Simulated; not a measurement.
**Li3Sb: how the settings move a relaxation**

How sensitive is a relaxation of Li3Sb to its settings? A reference run comes first, then one run with altered input.

Method: reference: DFT, PBEsol, PAW with the program's default frozen-core files, scalar-relativistic; relaxation of cell and atoms.

### 1 The starting structure

The structure is cubic, space group Fm-3m (No. 225). Conventional cell: a = 6.573 Å, b = 6.573 Å, c = 6.573 Å, α = 90.00°, β = 90.00°, γ = 90.00°. Li (site symmetry -43m) is surrounded by 4 Li at 2.85 Å and 4 Sb at 2.85 Å. Around Li (site symmetry m-3m) lie 8 Li at 2.85 Å. Sb (site symmetry m-3m) is surrounded by 8 Li at 2.85 Å.

Structure file:

```xyz
4
Lattice="0.0000 3.2865 3.2865 3.2865 0.0000 3.2865 3.2865 3.2865 0.0000" Properties=species:S:1:pos:R:3 pbc="T T T"
Li    1.6433    1.6433    1.6433
Li    4.9298    4.9298    4.9298
Li    3.2865    3.2865    3.2865
Sb    0.0000    0.0000    0.0000
```

### 2 The reference run

The input, input.yaml:

```yaml
crystal:
  lattice:
    - [0.0, 3.2865, 3.2865]
    - [3.2865, 0.0, 3.2865]
    - [3.2865, 3.2865, 0.0]
  atoms:
    - { symbol: Li, position: [0.25, 0.25, 0.25] }
    - { symbol: Li, position: [0.75, 0.75, 0.75] }
    - { symbol: Li, position: [0.5, 0.5, 0.5] }
    - { symbol: Sb, position: [0.0, 0.0, 0.0] }
kpoints:
  mp_grid: { grid: [8, 8, 8] }
scf:
  occupations: { method: fermi_dirac, width: 0.1 }
hamiltonian:
  xc: pbesol
  pseudopotentials: { kind: paw }
relax:
  f_tol: 0.002
  max_steps: 80
  cell: {}
output:
  forces: true
  stress: true
```

Run with:

```console
$ dft run input.yaml --threads 2 --pin off --max-ram 5120MiB --backend cpu --events-out ev --progress --plain --runs-dir out
```

The main lines of its log:

```text
[...]
Basis set: ecut = 420 eV, 1411 PW (Γ), exchange–correlation on 64×64×64 points (8 copies of the dense FFT grid, shifted against one another)
[...]
k-points: 29 of 512
[...]
SCF iter   1: F=—  HF=-7019.694836 eV  |F-HF|=—  |Δ(HF+E_count)|=         —  Δρ=3.36e-3  dr2=1.06e-2  ethr=1.77e-3  ⟨swp⟩=5.6  Hψ=2341  notcnv=0
preconditioner: auto → none  [insulator: Δε(μ)=0.658 eV  Ē_g=7.372 eV  σ=0.100 eV  W_gap=0.91  n_scr=14 (ndim 8)  ℏωp=12.5 eV  f_vac=0.000  D(μ)=0.02/eV (n_scr^D=0)  ε∞_Penn≈3.9]
SCF iter   2: F=—  HF=-7019.689595 eV  |F-HF|=—  |Δ(HF+E_count)|=   5.24e-3  Δρ=1.28e-3  dr2=6.39e-4  ethr=4.42e-5  ⟨swp⟩=2.1  Hψ=780  notcnv=0
[...]
relax step   1: F+E_penalty+E_count = -7019.68952256 eV  Δ(F+E_penalty+E_count) = +0.000e0 eV  max|allowed force component| = 1.966e-17 eV/Å  Δτ_max = 0.0000 Å  P = -1.229 GPa  Ω = 70.996 Å³  (6 SCF iters, dr2 threshold 1.00e-7 eV, accepted)
[...]
Basis set: ecut = 420 eV, 1363 PW (Γ), exchange–correlation on 64×64×64 points (8 copies of the dense FFT grid, shifted against one another)
[...]
relax step   2: F+E_penalty+E_count = -7019.69999221 eV  Δ(F+E_penalty+E_count) = -1.047e-2 eV  max|allowed force component| = 2.660e-17 eV/Å  Δτ_max = 0.0000 Å  P = +0.342 GPa  Ω = 67.583 Å³  energy of the carried Pulay correction = +3.544e-4 eV  (4 SCF iters
[...]
relax step   3: F+E_penalty+E_count = -7019.70063148 eV  Δ(F+E_penalty+E_count) = -6.393e-4 eV  max|allowed force component| = 5.089e-17 eV/Å  Δτ_max = 0.0000 Å  P = -0.019 GPa  Ω = 68.298 Å³  energy of the carried Pulay correction = +2.787e-4 eV  (4 SCF iters
[...]
SCF iter   4: F=—  HF=-7019.700341 eV  |F-HF|=—  |Δ(HF+E_count)|=   1.98e-9  Δρ=6.68e-7  dr2=2.54e-10  ethr=2.44e-11  ⟨swp⟩=2.1  Hψ=589  notcnv=0
SCF iter   5: F=-7019.700341 eV  HF=-7019.700341 eV  |F-HF|=5.46e-12  |Δ(HF+E_count)|=  2.73e-12  Δρ=1.07e-7  dr2=8.68e-12  ethr=1.00e-12  ⟨swp⟩=3.6  Hψ=1704  notcnv=0
[...]
relax step   4: F+E_penalty+E_count = -7019.70034139 eV  Δ(F+E_penalty+E_count) = +2.901e-4 eV  max|allowed force component| = 3.701e-17 eV/Å  Δτ_max = 0.0000 Å  P = -0.017 GPa  Ω = 68.298 Å³  stress off target by 1.70e-2 GPa  SCF on the basis re-selected at t
[...]
SCF converged after 5 iterations
Free energy (F): -7019.700341 eV
[...]
E sigma→0 (E₀):  -7019.699900 eV
[...]
Fermi energy:    6.152940 eV
[...]
  P = ⅓ Tr σ = -0.0170 GPa (-0.170 kbar)
--- Relaxed structure (3 steps of the walk, 3 accepted, 1 SCFs on fresh bases) ---
[...]
```

It took 1.3 s on 2 threads of AMD EPYC 9R45 (Zen 5), shared host; peak memory 0.42 GiB.

### 3 A further run, with the input changed

input.yaml, as its differences from that of step 2:

```diff
@@ -11,5 +11,5 @@
 kpoints:
-  mp_grid: { grid: [8, 8, 8] }
+  mp_grid: { grid: [6, 6, 6] }
 scf:
-  occupations: { method: fermi_dirac, width: 0.1 }
+  occupations: { method: fixed }
 hamiltonian:
@@ -24 +24,3 @@
   stress: true
+basis:
+  ecutwfc: "800 eV"
```

Run with:

```console
$ dft run input.yaml --threads 2 --pin off --max-ram 5120MiB --backend cpu --events-out ev --progress --plain --runs-dir out
```

The log of the run:

```text
Engine: dft
Pseudopotentials: kind: paw
Pseudopotential: Li, paw, valence charge 3, recommended cutoff 420 eV (normal), Li.paw
Pseudopotential: Sb, paw, valence charge 15, recommended cutoff 420 eV (normal), Sb.paw
Functional definition: PBEsol
  exchange = pbesol_x
  correlation = pbesol_c
Crystal: 4 atoms, lattice volume = 70.996 Å³
Basis set: ecut = 800 eV, 3695 PW (Γ), exchange–correlation on 90×90×90 points (8 copies of the dense FFT grid, shifted against one another)
Bands: 16, of which v1, the nominal top of the filled ones, is band 12 counted from 1 (11 counted from 0)
Symmetry: 48 space group operations
Space group: Fm-3m (ITA 225), of the structure as read, at distance tolerance 4.1e-5 Å
k-points: 16 of 216
Non-local potential: Li, projectors of the file, l = 0: 3, l = 1: 2, l = 2: 1
Non-local potential: Sb, projectors of the file, l = 0: 2, l = 1: 2, l = 2: 2, l = 3: 2
PAW form: soft (Blöchl's): semilocal exchange-correlation on the pseudo side does not see the compensation charge
PAW frozen core: Sb, regenerated for the run's functional, and the local potential with it (the file was generated under x = pbe(κ = 0.804, μ = 0.2195149727645171), c = pbe(β = 0.06672455060314922))
PAW one-centre angular grid: Li, 110 points (default); XC on 64 Gauss nodes
PAW one-centre angular grid: Sb, 590 points (default); XC on 64 Gauss nodes
Initial density: superposition of atomic densities (neutral atoms: chi_scale 0, normalization atom), corrected by the library's trained network
Initial wavefunctions: pseudopotential atomic-orbital guess
Functional: x = pbesol(κ = 0.804, μ = 0.12345679012345678), c = pbesol(β = 0.046)
SCF iter   1: F=—  HF=-7019.690797 eV  |F-HF|=—  |Δ(HF+E_count)|=         —  Δρ=3.51e-3  dr2=1.13e-2  ethr=1.77e-3  ⟨swp⟩=4.9  Hψ=1208  notcnv=0  defer=23
preconditioner: auto → none  [insulator: Δε(μ)=0.658 eV  Ē_g=7.369 eV  n_scr=14 (ndim 8)  ℏωp=12.5 eV  f_vac=0.000  ε∞_Penn≈3.9]
SCF iter   2: F=—  HF=-7019.686779 eV  |F-HF|=—  |Δ(HF+E_count)|=   4.02e-3  Δρ=1.19e-3  dr2=4.97e-4  ethr=4.69e-5  ⟨swp⟩=3.8  Hψ=577  notcnv=0  defer=28
SCF iter   3: F=—  HF=-7019.686642 eV  |F-HF|=—  |Δ(HF+E_count)|=   1.38e-4  Δρ=5.26e-4  dr2=1.16e-4  ethr=2.07e-6  ⟨swp⟩=2.0  Hψ=481  notcnv=0  defer=28
SCF iter   4: F=—  HF=-7019.686641 eV  |F-HF|=—  |Δ(HF+E_count)|=   5.56e-7  Δρ=6.76e-5  dr2=1.49e-6  ethr=4.83e-7  ⟨swp⟩=2.4  Hψ=448  notcnv=0  defer=17
SCF iter   5: F=—  HF=-7019.686651 eV  |F-HF|=—  |Δ(HF+E_count)|=   1.02e-5  Δρ=4.04e-6  dr2=1.68e-8  ethr=6.21e-9  ⟨swp⟩=2.7  Hψ=431  notcnv=0  defer=2
SCF iter   6: F=-7019.686651 eV  HF=-7019.686651 eV  |F-HF|=4.55e-11  |Δ(HF+E_count)|=   6.43e-9  Δρ=3.29e-7  dr2=3.07e-11  ethr=6.98e-11  ⟨swp⟩=2.8  Hψ=834  notcnv=0
SCF 1 converged in 6 iterations: F = -7019.686651 eV  dr2 = 3.07e-11
relax step   1: F+E_penalty+E_count = -7019.68665114 eV  Δ(F+E_penalty+E_count) = +0.000e0 eV  max|allowed force component| = 1.388e-17 eV/Å  Δτ_max = 0.0000 Å  P = -1.230 GPa  Ω = 70.996 Å³  (6 SCF iters, dr2 threshold 1.00e-7 eV, accepted)
Crystal: 4 atoms, lattice volume = 67.580 Å³
Basis set: ecut = 800 eV, 3479 PW (Γ), exchange–correlation on 90×90×90 points (8 copies of the dense FFT grid, shifted against one another)
Initial density: handed on by an earlier stage of this run
Initial wavefunctions: those handed on with the density
iter 1 solved again at ethr=6.72e-6 eV; its pass at ethr=3.10e-3 eV (dr2=1.61e-3 eV) is discarded
SCF iter   1: F=—  HF=-7019.697660 eV  |F-HF|=—  |Δ(HF+E_count)|=         —  Δρ=1.25e-3  dr2=1.91e-3  ethr=6.72e-6  ⟨swp⟩=2.1  Hψ=1399  notcnv=0  defer=14
automatic band count: iteration 1 solves 15 bands in place of 16: the levels show a gap, and the empty bands left out lie too high to hold charge; the band table lists the bands solved (type scf.n_extra_bands for more)
preconditioner: auto → none  [insulator: Δε(μ)=0.701 eV  Ē_g=7.052 eV  n_scr=14 (ndim 8)  ℏωp=12.8 eV  f_vac=0.000  ε∞_Penn≈4.3]
SCF iter   2: F=—  HF=-7019.696821 eV  |F-HF|=—  |Δ(HF+E_count)|=   8.39e-4  Δρ=4.82e-4  dr2=8.06e-5  ethr=6.72e-6  ⟨swp⟩=4.0  Hψ=482  notcnv=0  defer=13
SCF iter   3: F=—  HF=-7019.696799 eV  |F-HF|=—  |Δ(HF+E_count)|=   2.23e-5  Δρ=2.12e-4  dr2=1.47e-5  ethr=3.36e-7  ⟨swp⟩=2.1  Hψ=353  notcnv=0  defer=12
SCF iter   4: F=-7019.696794 eV  HF=-7019.696794 eV  |F-HF|=2.13e-8  |Δ(HF+E_count)|=   4.23e-6  Δρ=3.19e-5  dr2=2.98e-7  ethr=1.67e-9  ⟨swp⟩=3.8  Hψ=1000  notcnv=0
SCF 2 converged in 4 iterations: F = -7019.696794 eV  dr2 = 2.98e-7
relax step   2: F+E_penalty+E_count = -7019.69679429 eV  Δ(F+E_penalty+E_count) = -1.014e-2 eV  max|allowed force component| = 4.395e-17 eV/Å  Δτ_max = 0.0000 Å  P = +0.346 GPa  Ω = 67.580 Å³  energy of the carried Pulay correction = +4.967e-5 eV  (4 SCF iters, dr2 threshold 4.00e-7 eV, accepted)
Crystal: 4 atoms, lattice volume = 68.301 Å³
iter 1 solved again at ethr=4.10e-8 eV; its pass at ethr=3.10e-3 eV (dr2=9.84e-6 eV) is discarded
SCF iter   1: F=—  HF=-7019.697555 eV  |F-HF|=—  |Δ(HF+E_count)|=         —  Δρ=2.62e-4  dr2=9.59e-5  ethr=4.10e-8  ⟨swp⟩=3.5  Hψ=1510  notcnv=0  defer=13
automatic band count: iteration 1 solves 15 bands in place of 16: the levels show a gap, and the empty bands left out lie too high to hold charge; the band table lists the bands solved (type scf.n_extra_bands for more)
eigensolver tolerance schedule calibrated: the retry pair's looser diagonalisation under-reported the residual by θ = 0.90 (0.18/decade); ethr = c·dr2/N_el runs at the constant in force after the calibration composes with the one it found (an armed cap, an earlier calibration), c = 3.0e-2
preconditioner: auto → none  [insulator: Δε(μ)=0.728 eV  Ē_g=7.033 eV  n_scr=14 (ndim 8)  ℏωp=12.7 eV  f_vac=0.000  ε∞_Penn≈4.3]
SCF iter   2: F=—  HF=-7019.697515 eV  |F-HF|=—  |Δ(HF+E_count)|=   3.98e-5  Δρ=9.25e-5  dr2=3.40e-6  ethr=4.10e-8  ⟨swp⟩=3.0  Hψ=434  notcnv=0  defer=13
SCF iter   3: F=—  HF=-7019.697513 eV  |F-HF|=—  |Δ(HF+E_count)|=   1.45e-6  Δρ=4.02e-5  dr2=5.37e-7  ethr=3.68e-10  ⟨swp⟩=5.2  Hψ=851  notcnv=0
SCF iter   4: F=-7019.697513 eV  HF=-7019.697513 eV  |F-HF|=2.70e-9  |Δ(HF+E_count)|=   2.42e-7  Δρ=5.36e-6  dr2=1.26e-8  ethr=3.68e-10  ⟨swp⟩=4.4  Hψ=753  notcnv=0
SCF 3 converged in 4 iterations: F = -7019.697513 eV  dr2 = 1.26e-8
relax step   3: F+E_penalty+E_count = -7019.69751315 eV  Δ(F+E_penalty+E_count) = -7.189e-4 eV  max|allowed force component| = 2.544e-17 eV/Å  Δτ_max = 0.0000 Å  P = -0.019 GPa  Ω = 68.301 Å³  energy of the carried Pulay correction = +3.898e-5 eV  (4 SCF iters, dr2 threshold 2.99e-7 eV, accepted)
Initial wavefunctions: pseudopotential atomic-orbital guess (no wavefunctions were taken with the density)
iter 1 solved again at ethr=2.42e-7 eV; its pass at ethr=3.10e-3 eV (dr2=5.80e-5 eV) is discarded
SCF iter   1: F=—  HF=-7019.697462 eV  |F-HF|=—  |Δ(HF+E_count)|=         —  Δρ=8.94e-6  dr2=1.01e-8  ethr=2.42e-7  ⟨swp⟩=2.6  Hψ=1775  notcnv=0  defer=25
eigensolver tolerance schedule: the retry pair's looser diagonalisation over-reported the residual by 5750.95 of it (diagonalisation noise at 0.81 of the residual, at the tolerance the schedule requests for it); recorded, not acted on — ethr = c·dr2/N_el stays at c = 1.0e-1
preconditioner: auto → none  [insulator: Δε(μ)=0.722 eV  Ē_g=7.557 eV  n_scr=14 (ndim 8)  ℏωp=12.7 eV  f_vac=0.000  ε∞_Penn≈3.8]
SCF iter   2: F=—  HF=-7019.697474 eV  |F-HF|=—  |Δ(HF+E_count)|=   1.20e-5  Δρ=4.48e-6  dr2=5.33e-9  ethr=4.20e-11  ⟨swp⟩=3.2  Hψ=495  notcnv=0  defer=24
SCF iter   3: F=—  HF=-7019.697474 eV  |F-HF|=—  |Δ(HF+E_count)|=   1.14e-8  Δρ=1.35e-6  dr2=2.03e-9  ethr=2.22e-11  ⟨swp⟩=2.0  Hψ=448  notcnv=0  defer=24
SCF iter   4: F=—  HF=-7019.697474 eV  |F-HF|=—  |Δ(HF+E_count)|=  3.04e-10  Δρ=3.67e-7  dr2=1.91e-10  ethr=8.45e-12  ⟨swp⟩=3.0  Hψ=405  notcnv=0  defer=24
SCF iter   5: F=-7019.697474 eV  HF=-7019.697474 eV  |F-HF|=1.36e-11  |Δ(HF+E_count)|=  5.09e-11  Δρ=1.35e-7  dr2=2.70e-11  ethr=1.00e-12  ⟨swp⟩=3.9  Hψ=893  notcnv=0
SCF 4 converged in 5 iterations: F = -7019.697474 eV  dr2 = 2.70e-11
relax step   4: F+E_penalty+E_count = -7019.69747387 eV  Δ(F+E_penalty+E_count) = +3.927e-5 eV  max|allowed force component| = 2.429e-17 eV/Å  Δτ_max = 0.0000 Å  P = -0.019 GPa  Ω = 68.301 Å³  stress off target by 1.89e-2 GPa  SCF on the basis re-selected at this cell (its energy is not comparable with the rows above)  (5 SCF iters)
basis re-selected at this cell: Δ(F+E_penalty+E_count) = +3.927e-5 eV, ΔP = -0.000 GPa vs the last step (what re-selecting the basis moved, of the pressure what is left beyond the Pulay correction that the steps carried, after the strain that the cell walked since its last selection, with what the two solves' SCF thresholds leave and, on support functions, any second-order correction that the steps lacked; it is no measure of the basis error at this ecutwfc). This SCF's stress stands 1.89e-2 GPa from its target on what of the cell is left free (relax.cell.stress_tol is 5.00e-2 GPa) and its largest allowed force component is 2.43e-17 eV/Å (relax.f_tol is 2.00e-3 eV/Å): within both
SCF converged after 5 iterations
Free energy (F): -7019.697474 eV
Harris-Foulkes:  -7019.697474 eV  (|F-HF|=1.36e-11)
Internal energy: -7019.697474 eV  (E = F + TS)
E sigma→0 (E₀):  -7019.697474 eV
Fermi energy:    5.720397 eV
--- Per-component energies (eV) ---
  E_band       = -444.977019
  E_kinetic    = 275.345799
  E_local      = -2137.619091  (includes V_loc(G=0)·N_el)
  E_nonlocal   = 266.087646
  E_hartree    = 911.825661
  E_xc         = -170.313432
  E_vxc        = -139.357685  (∫ρ·V_xc dr)
  E_paw        = -4560.573561  (= ΣΔE_a)
  E_vpaw       = -533.084746  (= ΣTr[D̂ρ^β])
  E_aug_tail   = -0.000061  (compensation charges beyond the density's cutoff)
  E_ewald      = -1604.782292
  E_core_change = 0.331857  (= ΣΔE_core)
  E_smearing   = -0.000000  (= −TS)
  E_closure    = -0.000000  (closes the sum)
  Σ components = -7019.697474   (vs F -7019.697474, Δ=0.00e0)
--- Forces (eV/Å), atoms counted from 1 ---
  atom   1  Li    -0.00000000    -0.00000000     0.00000000
  atom   2  Li     0.00000000     0.00000000     0.00000000
  atom   3  Li     0.00000000     0.00000000    -0.00000000
  atom   4  Sb    -0.00000000     0.00000000    -0.00000000
  max |Σ_I F_I| component: 2.54e-17 eV/Å
--- Stress (GPa, compression-positive) ---
       -0.018859      -0.000000      -0.000000
       -0.000000      -0.018859       0.000000
       -0.000000      -0.000000      -0.018859
  P = ⅓ Tr σ = -0.0189 GPa (-0.189 kbar)
--- Relaxed structure (3 steps of the walk, 3 accepted, 1 SCFs on fresh bases) ---
  F+E_penalty+E_count = -7019.69747387 eV   max|allowed force component| = 2.429e-17 eV/Å   (the final SCF, on the basis selected at the relaxed cell)
  cell:  # Å, volume = 68.3010 Å³
    - [-5.859677837829929e-34, 3.2443854030849137, 3.2443854030849137]
    - [3.2443854030849137, 1.0827665569903128e-34, 3.2443854030849137]
    - [3.2443854030849137, 3.2443854030849137, -1.9744566627470413e-34]
  atoms:
    - { symbol: Li, position: [0.25, 0.25, 0.25] }
    - { symbol: Li, position: [0.75, 0.75, 0.75] }
    - { symbol: Li, position: [0.5, 0.5, 0.5] }
    - { symbol: Sb, position: [4.749905668315829e-36, -2.479870429241186e-37, 8.584166870450326e-37] }
```

Wall time 1.7 s (2 threads of AMD EPYC 9R45 (Zen 5), shared host); peak memory 0.5 GiB.

### 4 Checking the result

The run converged and reported no error. That alone doesn't make the input a sound one.

Fixed occupations are right only where a gap separates filled from empty bands at every k-point. This system has one (0.72 eV on the mesh), so they are sound here.

The occupations need no remedy; a run with other occupations serves as a check.

Changing the k-point mesh, smearing and cutoff moves the energy by +0.6 meV/atom (σ→0 values). More than one kind of setting changed, and this run alone doesn't tell their shares apart.

### 5 Side by side

```
                                                                run     ending        energy change  pressure (GPa)  gap (eV)  force (eV/Å)  cycles   time
                                                          reference  converged                    0             0.0      0.72          0.00      19  1.3 s
1: mp_grid.grid [6, 6, 6], occupations.method fixed, ecutwfc 800 eV  converged  +0.6 meV/atom (σ→0)             0.0      0.72          0.00      19  1.7 s
```

Changing the k-point mesh, smearing and cutoff moves the energy by +0.6 meV/atom (σ→0 values). More than one kind of setting changed, and this run alone doesn't tell their shares apart.
